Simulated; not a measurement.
**C2H8BN: single points with varied inputs**

How do the results and run time of C2H8BN respond when the settings are drawn wide?

Computed with an electronic-structure code, Gaussian basis. Level: the settings change from run to run.

## Step 1: The molecule

An earlier PBE0-D4 in a triple-zeta def2 set relaxation fixed the geometry.

12 atoms, charge 0, spin multiplicity 1.

Atoms are counted from 1 here; the program's logs count them from 0.

Bond lengths: B1–C2 1.568 Å, B1–N4 1.611 Å, B1–H5 1.199 Å, B1–H6 1.201 Å, C2–C3 1.500 Å, C2–N4 1.500 Å, C2–H7 1.087 Å, C3–H8 1.094 Å, C3–H9 1.092 Å, C3–H10 1.096 Å, N4–H11 1.008 Å, N4–H12 1.009 Å. Angles: C2–B1–N4 56.3°, C2–B1–H5 119.6°, C2–B1–H6 118.0°, N4–B1–H5 112.6°, N4–B1–H6 112.0°, H5–B1–H6 120.0°, B1–C2–C3 124.1°, B1–C2–N4 63.3°, B1–C2–H7 119.1°, C3–C2–N4 114.0°, C3–C2–H7 113.8°, N4–C2–H7 109.8°, C2–C3–H8 110.9°, C2–C3–H9 109.4°, C2–C3–H10 113.2°, H8–C3–H9 106.8°, H8–C3–H10 108.7°, H9–C3–H10 107.7° and more.

## Step 2: BLYP/aug-pcseg-2

Options: density fitting with cc-pVTZ-jkfit.

in.yaml

```yaml
crystal:
  periodic: [false, false, false]
  atoms:
    - {symbol: B, position_ang: [-1.123335, 0.725214, -0.373037]}
    - {symbol: C, position_ang: [0.380192, 0.286553, -0.297366]}
    - {symbol: C, position_ang: [1.103041, -0.024626, 0.979930]}
    - {symbol: N, position_ang: [-0.609146, -0.763667, -0.709275]}
    - {symbol: H, position_ang: [-1.522973, 1.304833, -1.344003]}
    - {symbol: H, position_ang: [-1.750828, 0.763865, 0.650399]}
    - {symbol: H, position_ang: [1.040754, 0.516117, -1.130104]}
    - {symbol: H, position_ang: [0.396389, -0.278272, 1.775330]}
    - {symbol: H, position_ang: [1.648520, 0.861435, 1.312509]}
    - {symbol: H, position_ang: [1.826253, -0.842195, 0.878070]}
    - {symbol: H, position_ang: [-0.558938, -1.092559, -1.660587]}
    - {symbol: H, position_ang: [-0.752930, -1.511797, -0.047866]}
basis:
  gaussian: {orbitals: aug-pcseg-2, fitting: {mean_field: cc-pVTZ-jkfit}}
hamiltonian: {xc: {name: BLYP}}
output: {forces: true}
```

Started as:

```bash
dft run in.yaml --threads 2 --pin off --events-out ev --progress --plain --max-ram 4352MiB
```

What it wrote, cut to the lines that bear on the results:

```text
Functional definition: BLYP
  name "BLYP"
  cite "Becke, Phys. Rev. A 38, 3098 (1988) doi:10.1103/PhysRevA.38.3098"
  cite "Lee, Yang & Parr, Phys. Rev. B 37, 785 (1988) doi:10.1103/PhysRevB.37.785"
[...]
556 factors; integrals over basis functions are off by at most 7.8e-1 eV
[...]
mean field -4369.93216144 eV, -160.5920448866 hartree, gradient 9.0e-6 eV, S^2 0.000000; 0 other end points of the search recorded, 0 dependent functions left out
[...]
reference -4369.93259856 eV, -160.5920609503 hartree; 16, 16 occupied and 352, 352 virtual orbitals, 556 factors
Total energy: -4369.93259856 eV, -160.5920609503 hartree
Atom 0 at    -1.123335     0.725214    -0.373037 Å, force    -0.386713     0.417661     0.037537 eV/Å
Atom 1 at     0.380192     0.286553    -0.297366 Å, force     0.345148     0.405989    -0.065247 eV/Å
Atom 2 at     1.103041    -0.024626     0.979930 Å, force     0.162011    -0.017285     0.228567 eV/Å
Atom 3 at    -0.609146    -0.763667    -0.709275 Å, force    -0.284391    -0.396413    -0.176672 eV/Å
Atom 4 at    -1.522973     1.304833    -1.344003 Å, force    -0.020500     0.015399     0.016674 eV/Å
Atom 5 at    -1.750828     0.763865     0.650399 Å, force    -0.017036     0.025221    -0.018031 eV/Å
Atom 6 at     1.040754     0.516117    -1.130104 Å, force     0.105528     0.040290    -0.104853 eV/Å
Atom 7 at     0.396389    -0.278272     1.775330 Å, force    -0.067781    -0.043298     0.131679 eV/Å
Atom 8 at     1.648520     0.861435     1.312509 Å, force     0.100131     0.121674     0.074686 eV/Å
Atom 9 at     1.826253    -0.842195     0.878070 Å, force     0.126879    -0.125609     0.011331 eV/Å
Atom 10 at    -0.558938    -1.092559    -1.660587 Å, force    -0.001423    -0.156136    -0.313640 eV/Å
Atom 11 at    -0.752930    -1.511797    -0.047866 Å, force    -0.061852    -0.287494     0.177970 eV/Å
Dipole moment:     0.333175    -0.628905    -0.129904 e Å
```

It took 7 s on 2 threads of Arm Neoverse V2, shared host; peak memory 0.68 GiB.

Largest force 0.570 eV/Å, dipole 3.47 D.

## Step 3: r2SCAN0/def2-TZVPD

This run has charge +1, multiplicity 2.

in.yaml, as its differences from that of step 2:

```diff
@@ -16,4 +16,6 @@
 basis:
-  gaussian: {orbitals: aug-pcseg-2, fitting: {mean_field: cc-pVTZ-jkfit}}
-hamiltonian: {xc: {name: BLYP}}
+  gaussian: {orbitals: def2-TZVPD}
+total_charge: 1
+magnetization: {spin_polarized: true, initial_magnetization: 1}
+hamiltonian: {xc: {name: r2SCAN0}}
 output: {forces: true}
```

Same command.

What it wrote, cut to the lines that bear on the results:

```text
Functional definition: r2SCAN0
  name "r2SCAN0"
  cite "Bursch, Neugebauer, Ehlert & Grimme, J. Chem. Phys. 156, 134105 (2022) doi:10.1063/5.0086040"
  cite "Furness, Kaplan, Ning, Perdew & Sun, J. Phys. Chem. Lett. 11, 8208 (2020) doi:10.1021/acs.jpclett.0c02405"
  cite "Furness, Kaplan, Ning, Perdew & Sun, J. Phys. Chem. Lett. 11, 9248 (2020) doi:10.1021/acs.jpclett.0c03077"
  parent r2scan
[...]
1100 factors; their error is unknown
[...]
mean field -4359.61386336 eV, -160.2128544261 hartree, gradient 1.5e-5 eV, S^2 0.755557; 2 other end points of the search recorded, 0 dependent functions left out
[...]
reference -4359.61387512 eV, -160.2128548582 hartree; 16, 15 occupied and 204, 205 virtual orbitals, 1100 factors
Total energy: -4359.61387512 eV, -160.2128548582 hartree
Atom 0 at    -1.123335     0.725214    -0.373037 Å, force    -5.695435     0.138627    -0.597122 eV/Å
[...]
Atom 2 at     1.103041    -0.024626     0.979930 Å, force    -1.142108     1.487127     0.425976 eV/Å
Atom 3 at    -0.609146    -0.763667    -0.709275 Å, force     0.945265     1.662460     0.678925 eV/Å
Atom 4 at    -1.522973     1.304833    -1.344003 Å, force     0.813006     0.168941     0.289781 eV/Å
Atom 5 at    -1.750828     0.763865     0.650399 Å, force     0.792683     0.211922    -0.071379 eV/Å
Atom 6 at     1.040754     0.516117    -1.130104 Å, force    -0.498492     0.896951    -0.075737 eV/Å
Atom 7 at     0.396389    -0.278272     1.775330 Å, force     0.149074    -0.123512    -0.109168 eV/Å
Atom 8 at     1.648520     0.861435     1.312509 Å, force     0.057094    -0.162729    -0.084209 eV/Å
Atom 9 at     1.826253    -0.842195     0.878070 Å, force    -0.111182     0.004815    -0.474211 eV/Å
Atom 10 at    -0.558938    -1.092559    -1.660587 Å, force    -0.015327     0.415690    -0.309834 eV/Å
Atom 11 at    -0.752930    -1.511797    -0.047866 Å, force    -0.086717     0.213615     0.364936 eV/Å
Dipole moment:     0.191287    -0.428826    -0.211100 e Å
```

Wall time 18 s (2 threads of Arm Neoverse V2, shared host); peak memory 0.61 GiB.

Largest force 6.864 eV/Å, ⟨S²⟩ 0.756.

## Step 4: r2SCANh/STO-3G

Options: D3(BJ) with three-body dispersion.

in.yaml, as its differences from that of step 3:

```diff
@@ -16,6 +16,4 @@
 basis:
-  gaussian: {orbitals: def2-TZVPD}
-total_charge: 1
-magnetization: {spin_polarized: true, initial_magnetization: 1}
-hamiltonian: {xc: {name: r2SCAN0}}
+  gaussian: {orbitals: STO-3G}
+hamiltonian: {xc: {name: r2SCANh}, dispersion: d3bjatm}
 output: {forces: true}
```

Launched as before.

What it wrote, cut to the lines that bear on the results:

```text
Functional definition: r2SCANh
  name "r2SCANh"
  cite "Bursch, Neugebauer, Ehlert & Grimme, J. Chem. Phys. 156, 134105 (2022) doi:10.1063/5.0086040"
  cite "Furness, Kaplan, Ning, Perdew & Sun, J. Phys. Chem. Lett. 11, 8208 (2020) doi:10.1021/acs.jpclett.0c02405"
  cite "Furness, Kaplan, Ning, Perdew & Sun, J. Phys. Chem. Lett. 11, 9248 (2020) doi:10.1021/acs.jpclett.0c03077"
  parent r2scan
[...]
387 factors; integrals over basis functions are off by at most 6.4e-5 eV
[...]
mean field -4314.58069321 eV, -158.5579159477 hartree, gradient 6.1e-5 eV, S^2 0.000000; 0 other end points of the search recorded, 0 dependent functions left out
[...]
reference -4314.58069896 eV, -158.5579161590 hartree; 16, 16 occupied and 12, 12 virtual orbitals, 387 factors
Total energy: -4314.63886683 eV, -158.5600537889 hartree
[...]
Atom 2 at     1.103041    -0.024626     0.979930 Å, force     0.439103    -0.236371     0.863854 eV/Å
Atom 3 at    -0.609146    -0.763667    -0.709275 Å, force    -0.709128     1.325962     0.304093 eV/Å
Atom 4 at    -1.522973     1.304833    -1.344003 Å, force     0.370560    -0.475117     0.816731 eV/Å
Atom 5 at    -1.750828     0.763865     0.650399 Å, force     0.517255    -0.031408    -0.905066 eV/Å
Atom 6 at     1.040754     0.516117    -1.130104 Å, force     0.342552     0.011822    -0.323565 eV/Å
Atom 7 at     0.396389    -0.278272     1.775330 Å, force    -0.106870    -0.083213     0.077873 eV/Å
Atom 8 at     1.648520     0.861435     1.312509 Å, force     0.121335     0.187816    -0.003422 eV/Å
Atom 9 at     1.826253    -0.842195     0.878070 Å, force     0.101286    -0.131810    -0.030207 eV/Å
Atom 10 at    -0.558938    -1.092559    -1.660587 Å, force     0.130575    -0.664567    -1.683992 eV/Å
Atom 11 at    -0.752930    -1.511797    -0.047866 Å, force    -0.232164    -1.357429     1.098339 eV/Å
Dipole moment:     0.328293    -0.733942    -0.144803 e Å
```

Run time: 1.2 s. Hardware: 2 threads of Arm Neoverse V2, shared host.

Largest force 1.815 eV/Å, dipole 3.92 D.

## Step 5: B97/6-31G*

Options: charge +1, multiplicity 2, finite nuclei.

in.yaml, as its differences from that of step 4:

```diff
@@ -16,4 +16,6 @@
 basis:
-  gaussian: {orbitals: STO-3G}
-hamiltonian: {xc: {name: r2SCANh}, dispersion: d3bjatm}
+  gaussian: {orbitals: "6-31G*", nuclear_model: gaussian}
+total_charge: 1
+magnetization: {spin_polarized: true, initial_magnetization: 1}
+hamiltonian: {xc: {name: B97}}
 output: {forces: true}
```

The command is unchanged.

What it wrote, cut to the lines that bear on the results:

```text
Functional definition: B97
  name "B97"
  cite "Becke, J. Chem. Phys. 107, 8554 (1997) doi:10.1063/1.475007"
[...]
      + integral(e_c_pw_opposite_spin*poly(b97_u_opposite, cos0, cos1, cos2))
823 factors; integrals over basis functions are off by at most 8.1e-4 eV
[...]
mean field -4359.70220701 eV, -160.2161009952 hartree, gradient 1.0e-5 eV, S^2 0.752187; 2 other end points of the search recorded, 0 dependent functions left out
[...]
reference -4359.70222275 eV, -160.2161015737 hartree; 16, 15 occupied and 60, 61 virtual orbitals, 823 factors
Total energy: -4359.70222275 eV, -160.2161015737 hartree
Atom 0 at    -1.123335     0.725214    -0.373037 Å, force    -5.718424     0.454011    -0.470071 eV/Å
Atom 1 at     0.380192     0.286553    -0.297366 Å, force     4.625170    -4.479093    -0.167365 eV/Å
Atom 2 at     1.103041    -0.024626     0.979930 Å, force    -1.089212     1.524661     0.546416 eV/Å
Atom 3 at    -0.609146    -0.763667    -0.709275 Å, force     0.912500     1.493521     0.613563 eV/Å
Atom 4 at    -1.522973     1.304833    -1.344003 Å, force     0.740129     0.287696     0.141598 eV/Å
Atom 5 at    -1.750828     0.763865     0.650399 Å, force     0.656302     0.228228     0.053425 eV/Å
Atom 6 at     1.040754     0.516117    -1.130104 Å, force    -0.277578     0.928360    -0.319046 eV/Å
Atom 7 at     0.396389    -0.278272     1.775330 Å, force    -0.003489    -0.225098     0.179244 eV/Å
Atom 8 at     1.648520     0.861435     1.312509 Å, force     0.246941     0.087018     0.037646 eV/Å
Atom 9 at     1.826253    -0.842195     0.878070 Å, force     0.154851    -0.283147    -0.459150 eV/Å
Atom 10 at    -0.558938    -1.092559    -1.660587 Å, force    -0.039491     0.183853    -0.752163 eV/Å
Atom 11 at    -0.752930    -1.511797    -0.047866 Å, force    -0.207698    -0.200010     0.595902 eV/Å
Dipole moment:     0.203701    -0.456251    -0.214135 e Å
```

Wall time 8 s (2 threads of Arm Neoverse V2, shared host).

Largest force 6.441 eV/Å, ⟨S²⟩ 0.752.

## Step 6: PBE/def2-mTZVP

in.yaml, as its differences from that of step 5:

```diff
@@ -16,6 +16,3 @@
 basis:
-  gaussian: {orbitals: "6-31G*", nuclear_model: gaussian}
-total_charge: 1
-magnetization: {spin_polarized: true, initial_magnetization: 1}
-hamiltonian: {xc: {name: B97}}
-output: {forces: true}
+  gaussian: {orbitals: def2-mTZVP}
+hamiltonian: {xc: {name: PBE}}
```

Launched as before.

What it wrote:

```text
Functional definition: PBE
  name "PBE"
  cite "Perdew, Burke & Ernzerhof, Phys. Rev. Lett. 77, 3865 (1996) doi:10.1103/PhysRevLett.77.3865"
  parent pbe
  parameter kappa = 0.804
  parameter beta = 0.06672455060314922
  exchange = pbe_x(kappa = kappa, mu = beta*pi^2/3)
  correlation = pbe_c(beta = beta)
1032 factors; their error is unknown
mean field evaluation 1: about -4351.3939 eV, gradient 7.8e1 eV
mean field evaluation 2: about -4322.4326 eV, gradient 1.3e2 eV
mean field evaluation 4: about -4365.3291 eV, gradient 1.0e1 eV
mean field evaluation 8: about -4365.5496 eV, gradient 1.4e-1 eV
mean field evaluation 16: about -4365.4943 eV, gradient 2.7e-4 eV
mean field -4365.49425361 eV, -160.4289547820 hartree, gradient 6.1e-5 eV, S^2 0.000000; 0 other end points of the search recorded, 0 dependent functions left out
reference -4365.49429967 eV, -160.4289564747 hartree; 16, 16 occupied and 84, 84 virtual orbitals, 1032 factors
Total energy: -4365.49429967 eV, -160.4289564747 hartree
```

Run time: 1.1 s. Hardware: 2 threads of Arm Neoverse V2, shared host.

## Step 7: revPBE0/def2-mTZVPP

Options: density fitting with def2-universal-jkfit, a point charge of 0.50 e beside it, relativity set to none.

in.yaml, as its differences from that of step 6:

```diff
@@ -16,3 +16,4 @@
 basis:
-  gaussian: {orbitals: def2-mTZVP}
-hamiltonian: {xc: {name: PBE}}
+  gaussian: {orbitals: def2-mTZVPP, fitting: {mean_field: def2-universal-jkfit}, point_charges: [{charge: 0.50, position_ang: [6.491, 0.298, -0.122]}]}
+hamiltonian: {xc: {name: revPBE0}, pseudopotentials: {relativity: none}}
+output: {forces: true}
```

Same command.

What it wrote, cut to the lines that bear on the results:

```text
Functional definition: revPBE0
  name "revPBE0"
  cite "Zhang & Yang, Phys. Rev. Lett. 80, 890 (1998) doi:10.1103/PhysRevLett.80.890"
  cite "Adamo & Barone, J. Chem. Phys. 110, 6158 (1999) doi:10.1063/1.478522"
  cite "Perdew, Burke & Ernzerhof, Phys. Rev. Lett. 77, 3865 (1996) doi:10.1103/PhysRevLett.77.3865"
[...]
446 factors; integrals over basis functions are off by at most 4.0e-1 eV
[...]
mean field -4370.20031369 eV, -160.6018993000 hartree, gradient 2.4e-5 eV, S^2 0.000000; 0 other end points of the search recorded, 0 dependent functions left out
[...]
reference -4370.20035270 eV, -160.6019007337 hartree; 16, 16 occupied and 105, 105 virtual orbitals, 446 factors
Total energy: -4370.20035270 eV, -160.6019007337 hartree
Atom 0 at    -1.123335     0.725214    -0.373037 Å, force    -0.185722     0.183906     0.033656 eV/Å
[...]
Atom 2 at     1.103041    -0.024626     0.979930 Å, force     0.085116    -0.024340     0.127204 eV/Å
Atom 3 at    -0.609146    -0.763667    -0.709275 Å, force    -0.061963    -0.175648    -0.049088 eV/Å
Atom 4 at    -1.522973     1.304833    -1.344003 Å, force     0.011002    -0.002509     0.002664 eV/Å
Atom 5 at    -1.750828     0.763865     0.650399 Å, force     0.005208     0.001758    -0.013375 eV/Å
Atom 6 at     1.040754     0.516117    -1.130104 Å, force     0.030484     0.011556    -0.055261 eV/Å
Atom 7 at     0.396389    -0.278272     1.775330 Å, force     0.021480    -0.007701     0.034508 eV/Å
Atom 8 at     1.648520     0.861435     1.312509 Å, force     0.001182     0.063458     0.036826 eV/Å
Atom 9 at     1.826253    -0.842195     0.878070 Å, force     0.027294    -0.074731     0.014144 eV/Å
Atom 10 at    -0.558938    -1.092559    -1.660587 Å, force    -0.017120    -0.038654    -0.046454 eV/Å
Atom 11 at    -0.752930    -1.511797    -0.047866 Å, force    -0.031464    -0.057691    -0.000003 eV/Å
Dipole moment:     0.255851    -0.659638    -0.135985 e Å
```

Run time: 1.4 s. Hardware: 2 threads of Arm Neoverse V2, shared host.

Largest force 0.264 eV/Å, dipole 3.46 D.

## Step 8: revPBE/ANO-RCC-VTZP

Options: charge +1, multiplicity 2, atoms shaken by 0.03 Å.

in.yaml

```yaml
crystal:
  periodic: [false, false, false]
  atoms:
    - {symbol: B, position_ang: [-1.114092, 0.748741, -0.353300]}
    - {symbol: C, position_ang: [0.392523, 0.260322, -0.278272]}
    - {symbol: C, position_ang: [1.087201, -0.009780, 1.027058]}
    - {symbol: N, position_ang: [-0.603025, -0.755182, -0.700317]}
    - {symbol: H, position_ang: [-1.528423, 1.343250, -1.323001]}
    - {symbol: H, position_ang: [-1.780321, 0.716937, 0.652639]}
    - {symbol: H, position_ang: [1.021296, 0.542710, -1.118284]}
    - {symbol: H, position_ang: [0.397301, -0.256398, 1.780973]}
    - {symbol: H, position_ang: [1.581073, 0.859273, 1.289264]}
    - {symbol: H, position_ang: [1.854176, -0.804778, 0.877212]}
    - {symbol: H, position_ang: [-0.557814, -1.136078, -1.619886]}
    - {symbol: H, position_ang: [-0.762415, -1.476981, -0.031331]}
basis:
  gaussian: {orbitals: ANO-RCC-VTZP}
total_charge: 1
magnetization: {spin_polarized: true, initial_magnetization: 1}
hamiltonian: {xc: {name: revPBE}}
output: {forces: true}
```

Same command.

What it wrote, cut to the lines that bear on the results:

```text
Functional definition: revPBE
  name "revPBE"
  cite "Zhang & Yang, Phys. Rev. Lett. 80, 890 (1998) doi:10.1103/PhysRevLett.80.890"
  cite "Perdew, Burke & Ernzerhof, Phys. Rev. Lett. 77, 3865 (1996) doi:10.1103/PhysRevLett.77.3865"
[...]
1403 factors; their error is unknown
[...]
mean field -4363.52744582 eV, -160.3566759288 hartree, gradient 1.5e-5 eV, S^2 0.752221; 4 other end points of the search recorded, 0 dependent functions left out
[...]
reference -4363.52749825 eV, -160.3566778555 hartree; 16, 15 occupied and 216, 217 virtual orbitals, 1403 factors
Total energy: -4363.52749825 eV, -160.3566778555 hartree
Relativity: scalar
Atom 0 at    -1.114092     0.748741    -0.353300 Å, force    -5.020816     0.433289    -0.205055 eV/Å
Atom 1 at     0.392523     0.260322    -0.278272 Å, force     3.511662    -3.598796    -0.455608 eV/Å
Atom 2 at     1.087201    -0.009780     1.027058 Å, force    -0.828449    -0.184198    -1.901792 eV/Å
Atom 3 at    -0.603025    -0.755182    -0.700317 Å, force     1.073042     1.293064     0.972953 eV/Å
Atom 4 at    -1.528423     1.343250    -1.323001 Å, force     0.812210     0.296127     0.221906 eV/Å
Atom 5 at    -1.780321     0.716937     0.652639 Å, force     0.549406     0.283468    -0.031192 eV/Å
Atom 6 at     1.021296     0.542710    -1.118284 Å, force    -0.039255     0.658333    -0.238108 eV/Å
Atom 7 at     0.397301    -0.256398     1.780973 Å, force    -0.914358    -0.716922     1.336584 eV/Å
Atom 8 at     1.581073     0.859273     1.289264 Å, force     1.409132     1.992805     0.847714 eV/Å
Atom 9 at     1.854176    -0.804778     0.877212 Å, force    -0.176539    -0.047993    -0.127066 eV/Å
Atom 10 at    -0.557814    -1.136078    -1.619886 Å, force     0.022492     0.185626    -1.431723 eV/Å
Atom 11 at    -0.762415    -1.476981    -0.031331 Å, force    -0.398527    -0.594803     1.011386 eV/Å
Dipole moment:     0.222515    -0.447054    -0.192477 e Å
```

Run time: 16 s. Hardware: 2 threads of Arm Neoverse V2, shared host.

Largest force 5.049 eV/Å, ⟨S²⟩ 0.752.

## Step 9: PBE0-DH/cc-pVTZ-DK

in.yaml

```yaml
crystal:
  periodic: [false, false, false]
  atoms:
    - {symbol: B, position_ang: [-1.123335, 0.725214, -0.373037]}
    - {symbol: C, position_ang: [0.380192, 0.286553, -0.297366]}
    - {symbol: C, position_ang: [1.103041, -0.024626, 0.979930]}
    - {symbol: N, position_ang: [-0.609146, -0.763667, -0.709275]}
    - {symbol: H, position_ang: [-1.522973, 1.304833, -1.344003]}
    - {symbol: H, position_ang: [-1.750828, 0.763865, 0.650399]}
    - {symbol: H, position_ang: [1.040754, 0.516117, -1.130104]}
    - {symbol: H, position_ang: [0.396389, -0.278272, 1.775330]}
    - {symbol: H, position_ang: [1.648520, 0.861435, 1.312509]}
    - {symbol: H, position_ang: [1.826253, -0.842195, 0.878070]}
    - {symbol: H, position_ang: [-0.558938, -1.092559, -1.660587]}
    - {symbol: H, position_ang: [-0.752930, -1.511797, -0.047866]}
basis:
  gaussian: {orbitals: cc-pVTZ-DK}
hamiltonian: {xc: {name: PBE0-DH}}
```

The command is unchanged.

What it wrote, cut to the lines that bear on the results:

```text
Functional definition: PBE0-DH
  name "PBE0-DH"
  cite "Brémond & Adamo, J. Chem. Phys. 135, 024106 (2011) doi:10.1063/1.3604569"
  cite "Perdew, Burke & Ernzerhof, Phys. Rev. Lett. 77, 3865 (1996) doi:10.1103/PhysRevLett.77.3865"
[...]
1303 factors; integrals over basis functions are off by at most 9.7e-4 eV
[...]
mean field -4365.95092345 eV, -160.4457370888 hartree, gradient 2.5e-6 eV, S^2 0.000000; 0 other end points of the search recorded, 0 dependent functions left out
4 core orbitals not correlated: weight in the atoms' cores, before any rotation towards them, 1.000 or more for the frozen orbitals, at most 0.000 for the correlated occupied ones
reference -4365.95094296 eV, -160.4457378060 hartree; 12, 12 occupied and 216, 216 virtual orbitals, 1303 factors
second order -22.72917516 eV of doubles, -0.00000000 eV of singles
Total energy: -4368.79208986 eV, -160.5501480285 hartree
Relativity: scalar
```

Run time: 6 s. Hardware: 2 threads of Arm Neoverse V2, shared host; peak memory 0.53 GiB.

## Step 10: The runs in one table

| level | charge | multiplicity | geometry | functions | energy (eV) | time |
| --- | --- | --- | --- | --- | --- | --- |
| BLYP/aug-pcseg-2 | 0 | 1 | relaxed | 368 | -4369.933 | 7 s |
| r2SCAN0/def2-TZVPD | 1 | 2 | relaxed | 220 | -4359.614 | 18 s |
| r2SCANh/STO-3G | 0 | 1 | relaxed | 28 | -4314.639 | 1.2 s |
| B97/6-31G* | 1 | 2 | relaxed | 76 | -4359.702 | 8 s |
| PBE/def2-mTZVP | 0 | 1 | relaxed | 100 | -4365.494 | 1.1 s |
| revPBE0/def2-mTZVPP | 0 | 1 | relaxed, point charge | 121 | -4370.200 | 1.4 s |
| revPBE/ANO-RCC-VTZP | 1 | 2 | shaken | 232 | -4363.527 | 16 s |
| PBE0-DH/cc-pVTZ-DK | 0 | 1 | relaxed | 232 | -4368.792 | 6 s |

## Step 11: Results

| quantity | value |
| --- | --- |
| runs | 8 |
| quickest | PBE/def2-mTZVP, 1.1 s |
| slowest | r2SCAN0/def2-TZVPD, 18 s |
| spread of total energies, same state and geometry | 55.3 eV |
| dipole, same state and geometry | 3.47 to 3.92 D |

What this shows: r2SCAN0/def2-TZVPD took 15 times as long as PBE/def2-mTZVP. The jobs differ in tasks and options as well as level. The totals spread over 55 eV; they can't be compared across methods or bases. At the PBE0-D4/def2-TZVP geometry and in the same state, runs without warnings or point charges leave forces up to 1.82 eV/Å (r2SCANh/STO-3G).
